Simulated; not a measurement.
**C (Diamond): a point defect seen from the nuclei (Al on a C site)**

How do the nuclei near a point defect see it? The defect is Al on a C site in C (Diamond) (cell charge -1), first unrelaxed. The cell is a supercell built from a COD entry. Planned: a single point, then a relaxation, then r2SCAN, then a check of grid.

Method: DFT, PBE, plane-wave PAW, default files, scalar-relativistic, as far as a step names no other.

1 further run of the same task is left out (it didn't finish).

## 1. The starting structure

Symmetry: F-43m, No. 216, cubic system. The conventional cell has a = 10.700 Å, b = 10.700 Å, c = 10.700 Å, α = 90.00°, β = 90.00°, γ = 90.00°. Al (site symmetry -43m) is surrounded by 4 C at 1.54 Å. Around C (site symmetry m) lie 4 C at 1.54 Å. C (site symmetry 3m) is surrounded by 4 C at 1.54 Å. C (site symmetry 2mm) has 4 C at 1.54 Å as nearest neighbours. C (site symmetry 3m) is surrounded by 1 Al at 1.54 Å and 3 C at 1.54 Å. Only part of the 10 independent sites is listed.

Coordinates:

```cif
data_structure
_symmetry_space_group_name_H-M 'F-43m'
_symmetry_Int_Tables_number 216
_cell_length_a 10.7002
_cell_length_b 10.7002
_cell_length_c 10.7002
_cell_angle_alpha 90.000
_cell_angle_beta 90.000
_cell_angle_gamma 90.000
_cell_volume 1225.12
loop_
_atom_site_label
_atom_site_type_symbol
_atom_site_symmetry_multiplicity
_atom_site_Wyckoff_symbol
_atom_site_fract_x
_atom_site_fract_y
_atom_site_fract_z
_atom_site_occupancy
Al1 Al 4 a 0.00000 0.00000 0.00000 1
C1 C 48 h 0.16667 0.00000 0.16667 1
C2 C 16 e 0.83333 0.33333 0.16667 1
C3 C 16 e 0.16667 0.16667 0.33333 1
C4 C 24 f 0.50000 0.16667 0.00000 1
C5 C 16 e 0.08333 0.41667 0.58333 1
C6 C 24 g 0.25000 0.41667 0.75000 1
C7 C 48 h 0.58333 0.25000 0.91667 1
C8 C 16 e 0.41667 0.08333 0.91667 1
C9 C 4 c 0.25000 0.25000 0.25000 1
```

Atom 1 of the input is the impurity.

## 2. First run, atoms as given

Contents of input.yaml:

```yaml
crystal:
  lattice:
    - [0.0, 5.35011, 5.35011]
    - [5.35011, 0.0, 5.35011]
    - [5.35011, 5.35011, 0.0]
  atoms:
    - { symbol: Al, position: [0.0, 0.0, 0.0] }
    - { symbol: C, position: [0.0, 0.0, 0.3333333333] }
    - { symbol: C, position: [0.0, 0.0, 0.6666666667] }
    - { symbol: C, position: [0.0, 0.3333333333, 0.0] }
    - { symbol: C, position: [0.0, 0.3333333333, 0.3333333333] }
    - { symbol: C, position: [0.0, 0.3333333333, 0.6666666667] }
    - { symbol: C, position: [0.0, 0.6666666667, 0.0] }
    - { symbol: C, position: [0.0, 0.6666666667, 0.3333333333] }
    - { symbol: C, position: [0.0, 0.6666666667, 0.6666666667] }
    - { symbol: C, position: [0.3333333333, 0.0, 0.0] }
    - { symbol: C, position: [0.3333333333, 0.0, 0.3333333333] }
    - { symbol: C, position: [0.3333333333, 0.0, 0.6666666667] }
    - { symbol: C, position: [0.3333333333, 0.3333333333, 0.0] }
    - { symbol: C, position: [0.3333333333, 0.3333333333, 0.3333333333] }
    - { symbol: C, position: [0.3333333333, 0.3333333333, 0.6666666667] }
    - { symbol: C, position: [0.3333333333, 0.6666666667, 0.0] }
    - { symbol: C, position: [0.3333333333, 0.6666666667, 0.3333333333] }
    - { symbol: C, position: [0.3333333333, 0.6666666667, 0.6666666667] }
    - { symbol: C, position: [0.6666666667, 0.0, 0.0] }
    - { symbol: C, position: [0.6666666667, 0.0, 0.3333333333] }
    - { symbol: C, position: [0.6666666667, 0.0, 0.6666666667] }
    - { symbol: C, position: [0.6666666667, 0.3333333333, 0.0] }
    - { symbol: C, position: [0.6666666667, 0.3333333333, 0.3333333333] }
    - { symbol: C, position: [0.6666666667, 0.3333333333, 0.6666666667] }
    - { symbol: C, position: [0.6666666667, 0.6666666667, 0.0] }
    - { symbol: C, position: [0.6666666667, 0.6666666667, 0.3333333333] }
    - { symbol: C, position: [0.6666666667, 0.6666666667, 0.6666666667] }
    - { symbol: C, position: [0.0833333333, 0.0833333333, 0.0833333333] }
    - { symbol: C, position: [0.0833333333, 0.0833333333, 0.4166666667] }
    - { symbol: C, position: [0.0833333333, 0.0833333333, 0.75] }
    - { symbol: C, position: [0.0833333333, 0.4166666667, 0.0833333333] }
    - { symbol: C, position: [0.0833333333, 0.4166666667, 0.4166666667] }
    - { symbol: C, position: [0.0833333333, 0.4166666667, 0.75] }
    - { symbol: C, position: [0.0833333333, 0.75, 0.0833333333] }
    - { symbol: C, position: [0.0833333333, 0.75, 0.4166666667] }
    - { symbol: C, position: [0.0833333333, 0.75, 0.75] }
    - { symbol: C, position: [0.4166666667, 0.0833333333, 0.0833333333] }
    - { symbol: C, position: [0.4166666667, 0.0833333333, 0.4166666667] }
    - { symbol: C, position: [0.4166666667, 0.0833333333, 0.75] }
    - { symbol: C, position: [0.4166666667, 0.4166666667, 0.0833333333] }
    - { symbol: C, position: [0.4166666667, 0.4166666667, 0.4166666667] }
    - { symbol: C, position: [0.4166666667, 0.4166666667, 0.75] }
    - { symbol: C, position: [0.4166666667, 0.75, 0.0833333333] }
    - { symbol: C, position: [0.4166666667, 0.75, 0.4166666667] }
    - { symbol: C, position: [0.4166666667, 0.75, 0.75] }
    - { symbol: C, position: [0.75, 0.0833333333, 0.0833333333] }
    - { symbol: C, position: [0.75, 0.0833333333, 0.4166666667] }
    - { symbol: C, position: [0.75, 0.0833333333, 0.75] }
    - { symbol: C, position: [0.75, 0.4166666667, 0.0833333333] }
    - { symbol: C, position: [0.75, 0.4166666667, 0.4166666667] }
    - { symbol: C, position: [0.75, 0.4166666667, 0.75] }
    - { symbol: C, position: [0.75, 0.75, 0.0833333333] }
    - { symbol: C, position: [0.75, 0.75, 0.4166666667] }
    - { symbol: C, position: [0.75, 0.75, 0.75] }
total_charge: -1
kpoints:
  mp_grid: { grid: [3, 3, 3] }
scf:
  occupations: { method: fermi_dirac, width: 0.01 }
hamiltonian:
  xc: pbe
  pseudopotentials: { kind: paw }
output:
  forces: true
  stress: true
  populations: true
  efg: { quadrupole_moments_barn: { Al: 0.1466 }, contact_densities: true }
  write_density: true
  write_potential: true
  elf: true
  volumetric_format: npy
```

Launch:

```
dft run input.yaml --threads 1 --pin off --max-ram 3072MiB --backend cpu --events-out ev --progress --plain --runs-dir out
```

What it wrote:

```text
Warning: RAYON_NUM_THREADS=1 ignored (pool sized by the plan → 1); use --threads N
Engine: dft, aarch64-unknown-linux-gnu
Pseudopotentials: kind: paw
Pseudopotential: Al, paw, valence charge 3, recommended cutoff 420 eV (normal), Al.paw
Pseudopotential: C, paw, valence charge 4, recommended cutoff 420 eV (normal), C.paw
Functional definition: PBE
  parameter kappa = 0.804
  parameter beta = 0.06672455060314922
  exchange = pbe_x(kappa = kappa, mu = beta*pi^2/3)
  correlation = pbe_c(beta = beta)
Crystal: 54 atoms, lattice volume = 306.280 Å³
Basis set: ecut = 420 eV, 5961 PW (Γ), exchange–correlation on 108×108×108 points (8 copies of the dense FFT grid, shifted against one another)
Bands: 162, of which v1, the nominal top of the filled ones, is band 108 counted from 1 (107 counted from 0)
Symmetry: 24 space group operations
Space group: F-43m (ITA 216), of the structure as read, at distance tolerance 6.7e-5 Å
k-points: 4 of 27 (time reversal used)
Non-local potential: Al, projectors of the file, l = 0: 2, l = 1: 2, l = 2: 1
Non-local potential: C, projectors of the file, l = 0: 2, l = 1: 2, l = 2: 1
PAW form: soft (Blöchl's): semilocal exchange-correlation on the pseudo side does not see the compensation charge
PAW one-centre angular grid: Al, 110 points (default); XC on 64 Gauss nodes
PAW one-centre angular grid: C, 110 points (default); XC on 64 Gauss nodes
Initial density: superposition of atomic densities (neutral atoms scaled as one to the charged cell's electrons: chi_scale 0, normalization atom), corrected by the library's trained network
Initial wavefunctions: pseudopotential atomic-orbital guess
Functional: x = pbe(κ = 0.804, μ = 0.2195149727645171), c = pbe(β = 0.06672455060314922)
SCF iter   1: F=—  HF=-13801.923105 eV  |F-HF|=—  |Δ(HF+E_count)|=         —  Δρ=7.89e-3  dr2=2.06e-1  ethr=1.77e-3  ⟨swp⟩=6.5  Hψ=2980  notcnv=0  defer=46
preconditioner: auto → Resta (q_TF=auto, 2.574 Å⁻¹)  ε∞=4.4  [insulator: Δε(μ)=3.595 eV  Ē_g=16.871 eV  σ=0.010 eV  W_gap=1.00  n_scr=88 (ndim 8)  ℏωp=31.2 eV  f_vac=0.000  D(μ)=0.00/eV (n_scr^D=0)  ε∞_Penn≈4.4]
SCF iter   2: F=—  HF=-13801.864251 eV  |F-HF|=—  |Δ(HF+E_count)|=   5.89e-2  Δρ=4.01e-3  dr2=4.77e-2  ethr=9.56e-5  ⟨swp⟩=2.2  Hψ=862  notcnv=0  defer=186
SCF iter   3: F=—  HF=-13801.847749 eV  |F-HF|=—  |Δ(HF+E_count)|=   1.65e-2  Δρ=7.82e-4  dr2=1.90e-3  ethr=2.21e-5  ⟨swp⟩=3.0  Hψ=873  notcnv=0  defer=186
[... 1 line left out ...]
SCF iter   5: F=—  HF=-13801.847321 eV  |F-HF|=—  |Δ(HF+E_count)|=   1.58e-5  Δρ=5.45e-5  dr2=5.97e-6  ethr=6.86e-8  ⟨swp⟩=2.0  Hψ=853  notcnv=0  defer=186
SCF iter   6: F=—  HF=-13801.846997 eV  |F-HF|=—  |Δ(HF+E_count)|=   3.24e-4  Δρ=1.56e-5  dr2=5.35e-7  ethr=2.76e-9  ⟨swp⟩=2.0  Hψ=987  notcnv=0  defer=186
SCF iter   7: F=-13801.846997 eV  HF=-13801.846997 eV  |F-HF|=5.90e-9  |Δ(HF+E_count)|=   7.64e-8  Δρ=3.69e-6  dr2=2.82e-8  ethr=4.63e-11  ⟨swp⟩=20.8  Hψ=5435  notcnv=0
WARN: output.efg: the gradients lack the answer of the cores, whose response has no value at site 1 (Al): the response of its frozen core to the field outside its sphere is undefined for the electron filling at this atom
SCF 1 converged in 7 iterations: F = -13801.846997 eV  dr2 = 2.82e-8
SCF converged after 7 iterations
Free energy (F): -13801.846997 eV
Harris-Foulkes:  -13801.846997 eV  (|F-HF|=5.90e-9)
Internal energy: -13801.846997 eV  (E = F + TS)
E sigma→0 (E₀):  -13801.846997 eV
Fermi energy:    15.784017 eV
--- Per-component energies (eV) ---
[... 15 lines left out ...]
--- Forces (eV/Å), atoms counted from 1 ---
  atom   1  Al     0.00000000    -0.00000000     0.00000000
  atom   2  C      0.08777356     0.08777356     0.63729948
  atom   3  C     -0.08777356    -0.08777356     0.63729948
  atom   4  C      0.08777356     0.63729948     0.08777356
  atom   5  C     -0.04953165     0.04953165     0.04953165
  atom   6  C     -0.63729948    -0.08777356     0.08777356
[... 48 lines left out ...]
  max |Σ_I F_I| component: 2.62e-15 eV/Å
--- Stress (GPa, compression-positive) ---
[... 53 lines left out ...]
  atom  25  C  V_zz =    +0.116067   η = 0.0000   by run symmetry: allowed
            electrostatic potential = -419.284401 V   contact ρ = 866.347080 e/Å³
  atom  26  C  V_zz =    +0.061755   η = 0.8590   by run symmetry: allowed
            electrostatic potential = -419.208386 V   contact ρ = 866.344262 e/Å³
  atom  27  C  V_zz =    +0.116067   η = 0.0000   by run symmetry: allowed
            electrostatic potential = -419.284401 V   contact ρ = 866.347080 e/Å³
  atom  28  C  V_zz =    -6.436358   η = 0.0000   by run symmetry: allowed
            electrostatic potential = -422.294883 V   contact ρ = 867.441819 e/Å³
  atom  29  C  V_zz =    +0.311241   η = 0.6552   by run symmetry: allowed
            electrostatic potential = -419.553848 V   contact ρ = 866.385822 e/Å³
  atom  30  C  V_zz =    -6.436358   η = 0.0000   by run symmetry: allowed
            electrostatic potential = -422.294883 V   contact ρ = 867.441819 e/Å³
  atom  31  C  V_zz =    +0.311241   η = 0.6552   by run symmetry: allowed
            electrostatic potential = -419.553848 V   contact ρ = 866.385822 e/Å³
  atom  32  C  V_zz =    +0.311241   η = 0.6552   by run symmetry: allowed
            electrostatic potential = -419.553848 V   contact ρ = 866.385822 e/Å³
  atom  33  C  V_zz =    +0.192499   η = 0.4276   by run symmetry: allowed
            electrostatic potential = -419.349943 V   contact ρ = 866.371482 e/Å³
  atom  34  C  V_zz =    -6.436358   η = 0.0000   by run symmetry: allowed
            electrostatic potential = -422.294883 V   contact ρ = 867.441819 e/Å³
  atom  35  C  V_zz =    +0.192499   η = 0.4276   by run symmetry: allowed
            electrostatic potential = -419.349943 V   contact ρ = 866.371482 e/Å³
  atom  36  C  V_zz =    +0.192499   η = 0.4276   by run symmetry: allowed
            electrostatic potential = -419.349943 V   contact ρ = 866.371482 e/Å³
  atom  37  C  V_zz =    +0.311241   η = 0.6552   by run symmetry: allowed
            electrostatic potential = -419.553848 V   contact ρ = 866.385822 e/Å³
  atom  38  C  V_zz =    +0.311241   η = 0.6552   by run symmetry: allowed
            electrostatic potential = -419.553848 V   contact ρ = 866.385822 e/Å³
  atom  39  C  V_zz =    +0.192499   η = 0.4276   by run symmetry: allowed
            electrostatic potential = -419.349943 V   contact ρ = 866.371482 e/Å³
  atom  40  C  V_zz =    +0.311241   η = 0.6552   by run symmetry: allowed
            electrostatic potential = -419.553848 V   contact ρ = 866.385822 e/Å³
  atom  41  C  V_zz =    -0.085525   η = 0.0000   by run symmetry: allowed
            electrostatic potential = -419.216431 V   contact ρ = 866.342058 e/Å³
  atom  42  C  V_zz =    -0.085525   η = 0.0000   by run symmetry: allowed
            electrostatic potential = -419.216431 V   contact ρ = 866.342058 e/Å³
  atom  43  C  V_zz =    +0.192499   η = 0.4276   by run symmetry: allowed
            electrostatic potential = -419.349943 V   contact ρ = 866.371482 e/Å³
  atom  44  C  V_zz =    -0.085525   η = 0.0000   by run symmetry: allowed
            electrostatic potential = -419.216431 V   contact ρ = 866.342058 e/Å³
  atom  45  C  V_zz =    +0.192499   η = 0.4276   by run symmetry: allowed
            electrostatic potential = -419.349943 V   contact ρ = 866.371482 e/Å³
  atom  46  C  V_zz =    -6.436358   η = 0.0000   by run symmetry: allowed
            electrostatic potential = -422.294883 V   contact ρ = 867.441819 e/Å³
  atom  47  C  V_zz =    +0.192499   η = 0.4276   by run symmetry: allowed
            electrostatic potential = -419.349943 V   contact ρ = 866.371482 e/Å³
  atom  48  C  V_zz =    +0.192499   η = 0.4276   by run symmetry: allowed
            electrostatic potential = -419.349943 V   contact ρ = 866.371482 e/Å³
  atom  49  C  V_zz =    +0.192499   η = 0.4276   by run symmetry: allowed
            electrostatic potential = -419.349943 V   contact ρ = 866.371482 e/Å³
  atom  50  C  V_zz =    -0.085525   η = 0.0000   by run symmetry: allowed
            electrostatic potential = -419.216431 V   contact ρ = 866.342058 e/Å³
  atom  51  C  V_zz =    +0.192499   η = 0.4276   by run symmetry: allowed
            electrostatic potential = -419.349943 V   contact ρ = 866.371482 e/Å³
  atom  52  C  V_zz =    +0.192499   η = 0.4276   by run symmetry: allowed
            electrostatic potential = -419.349943 V   contact ρ = 866.371482 e/Å³
  atom  53  C  V_zz =    +0.192499   η = 0.4276   by run symmetry: allowed
            electrostatic potential = -419.349943 V   contact ρ = 866.371482 e/Å³
  atom  54  C  V_zz =    +0.000000   η = 0.0000   by run symmetry: forbidden
            electrostatic potential = -419.206472 V   contact ρ = 866.349500 e/Å³
--- Band table (eV) ---
[... 4 lines left out ...]
--- Löwdin populations: 54 sites ---
  site symbol       q [e]
[... 54 lines left out ...]
  spilling = 0.003634 (of n_electrons = 216.000000)
```

Wall time 34 s (1 thread of Arm Neoverse V2, shared host); peak memory 0.65 GiB.

At the end: gap on the mesh 3.45 eV, largest force 15.675 eV/Å, pressure 19.8 GPa.

The printed gradients, by site:

```
site              atoms  distance from the defect (Å)  V_zz (10²¹ V/m²)     η  C_Q (MHz)
  Al                  1                          0.00              0.00     –   0 (²⁷Al)
 C28     28, 30, 34, 46                          1.54             -6.44  0.00          –
  C2      2, 3, 4, 6, …                          2.52             -0.37  0.39          –
 C33  33, 35, 36, 39, …                          2.96              0.19  0.43          –
 C15  15, 17, 18, 23, …                          3.57             0.062  0.86          –
 C29  29, 31, 32, 37, …                          3.89              0.31  0.66          –
  C5      5, 11, 13, 14                          4.37              0.16  0.00          –
  C9      9, 21, 25, 27                          4.37              0.12  0.00          –
 C41     41, 42, 44, 50                          4.63            -0.086  0.00          –
 C54                 54                          4.63              0.00     –          –
```

C_Q = eQV_zz/h, which is 24.18 MHz for Q = 1 b and V_zz = 10²¹ V/m²; η = (V_xx − V_yy)/V_zz. Quadrupole moments are those of Pyykkö's year-2017 table. A dash under C_Q marks elements without a common quadrupolar isotope.

Direction of the V_zz axis (Cartesian unit vector):

```
site  atom      x      y      z
  C2     2  -0.54  -0.54   0.65
  C5     5   0.58  -0.58  -0.58
  C9     9   0.58  -0.58  -0.58
 C15    15   0.71   0.71   0.00
 C28    28   0.58   0.58   0.58
 C29    29  -0.71   0.71   0.00
 C33    33  -0.70   0.70   0.08
 C41    41   0.58   0.58   0.58
```

Density in a lattice plane of the grid's cell (edges 7.57 and 7.57 Å, at 0.000 of the third edge), which holds Al and C.

Ten even steps from ' ' (0.10 e/Å³) to '@' (1.84 e/Å³):
```
      ......::++%%@@**::....::++@@@@**::......  
::--::..      ..==##**::      ..==##**::..    ..
--**##++::..  ..::++**==..    ..::++**==..    ..
--++####++--::::--==**++==::::::--==****==::::::
************************************************
@@%%**====++%%@@@@@@**====++%%@@@@@@**====++%%@@
@@@@**--::::==%%@@@@**--..::==%%@@@@**--..::==%%
##@@**::    ..--##@@**::    ..==##@@**::    ..==
--****--..    ..--****--..    ..--****--..    ..
::==**==::..  ..::==**==::..  ..::==**==::..  ..
--++****++==------++****++==------++****++==----
####**++****########**++****########**++****####
@@@@**==--==##@@@@@@**==--==##@@@@@@**----==##@@
@@@@**::....--**@@@@**::....--**@@@@**::....--**
**%%**::      ::**%%**::      ::**%%**::..    ::
--++++--..    ..--++**--..    ..--++**==..    ..
--++**++--::....::==**++--......::==****==::  ..
::++%%##++++======++******++======++**####==..  
  ::++******%%@@@@%%**++++**%%@@@@%%******++..  
    ..------**@@@@@@**--::--**@@@@@@**------..  
```
Columns run along the first of these edges and rows up along the second, over one cell in 24 and 20 even steps from the bottom left corner. Atoms in the plane (fractional): Al at (0.00, 0.00), C at (0.00, 0.33), C at (0.00, 0.67), C at (0.33, 1.00), C at (0.33, 0.33), C at (0.33, 0.67), C at (0.67, 1.00), C at (0.67, 0.33), C at (0.67, 0.67).

ELF in the same plane.

Values, 12 rows by 12 columns:
```
0.33 0.34 0.14 0.18 0.74 0.75 0.16 0.17 0.74 0.74 0.18 0.13
0.73 0.90 0.70 0.19 0.50 0.76 0.48 0.17 0.50 0.75 0.47 0.18
0.72 0.68 0.67 0.73 0.72 0.75 0.75 0.75 0.73 0.74 0.75 0.74
0.02 0.74 0.49 0.74 0.04 0.73 0.48 0.74 0.04 0.73 0.50 0.74
0.75 0.75 0.18 0.19 0.73 0.76 0.16 0.17 0.74 0.75 0.17 0.17
0.50 0.76 0.48 0.16 0.48 0.76 0.50 0.16 0.48 0.75 0.48 0.16
0.74 0.75 0.74 0.75 0.74 0.74 0.76 0.76 0.73 0.75 0.76 0.75
0.02 0.73 0.50 0.73 0.04 0.74 0.48 0.73 0.04 0.72 0.50 0.74
0.72 0.75 0.19 0.18 0.73 0.75 0.16 0.19 0.74 0.73 0.19 0.18
0.73 0.68 0.46 0.19 0.50 0.74 0.48 0.18 0.49 0.67 0.70 0.14
0.32 0.89 0.68 0.75 0.73 0.75 0.76 0.75 0.74 0.68 0.90 0.34
0.00 0.32 0.73 0.72 0.02 0.74 0.50 0.75 0.02 0.72 0.73 0.33
```
Columns run along the first of these edges and rows up along the second, over one cell in 12 and 12 even steps from the bottom left corner. Atoms in the plane (fractional): Al at (0.00, 0.00), C at (0.00, 0.33), C at (0.00, 0.67), C at (0.33, 1.00), C at (0.33, 0.33), C at (0.33, 0.67), C at (0.67, 1.00), C at (0.67, 0.33), C at (0.67, 0.67).

Both are smooth fields of the valence electrons: close to the nuclei they are not physical.

Maxima of ELF outside the ion cores: 0.97 on the C–Al line, 0.8 Å from C; 0.96 between the atoms, 0.8 Å from C; 0.95 on the C–C line, 0.8 Å from C.

(Continued in part 2 of 4.)
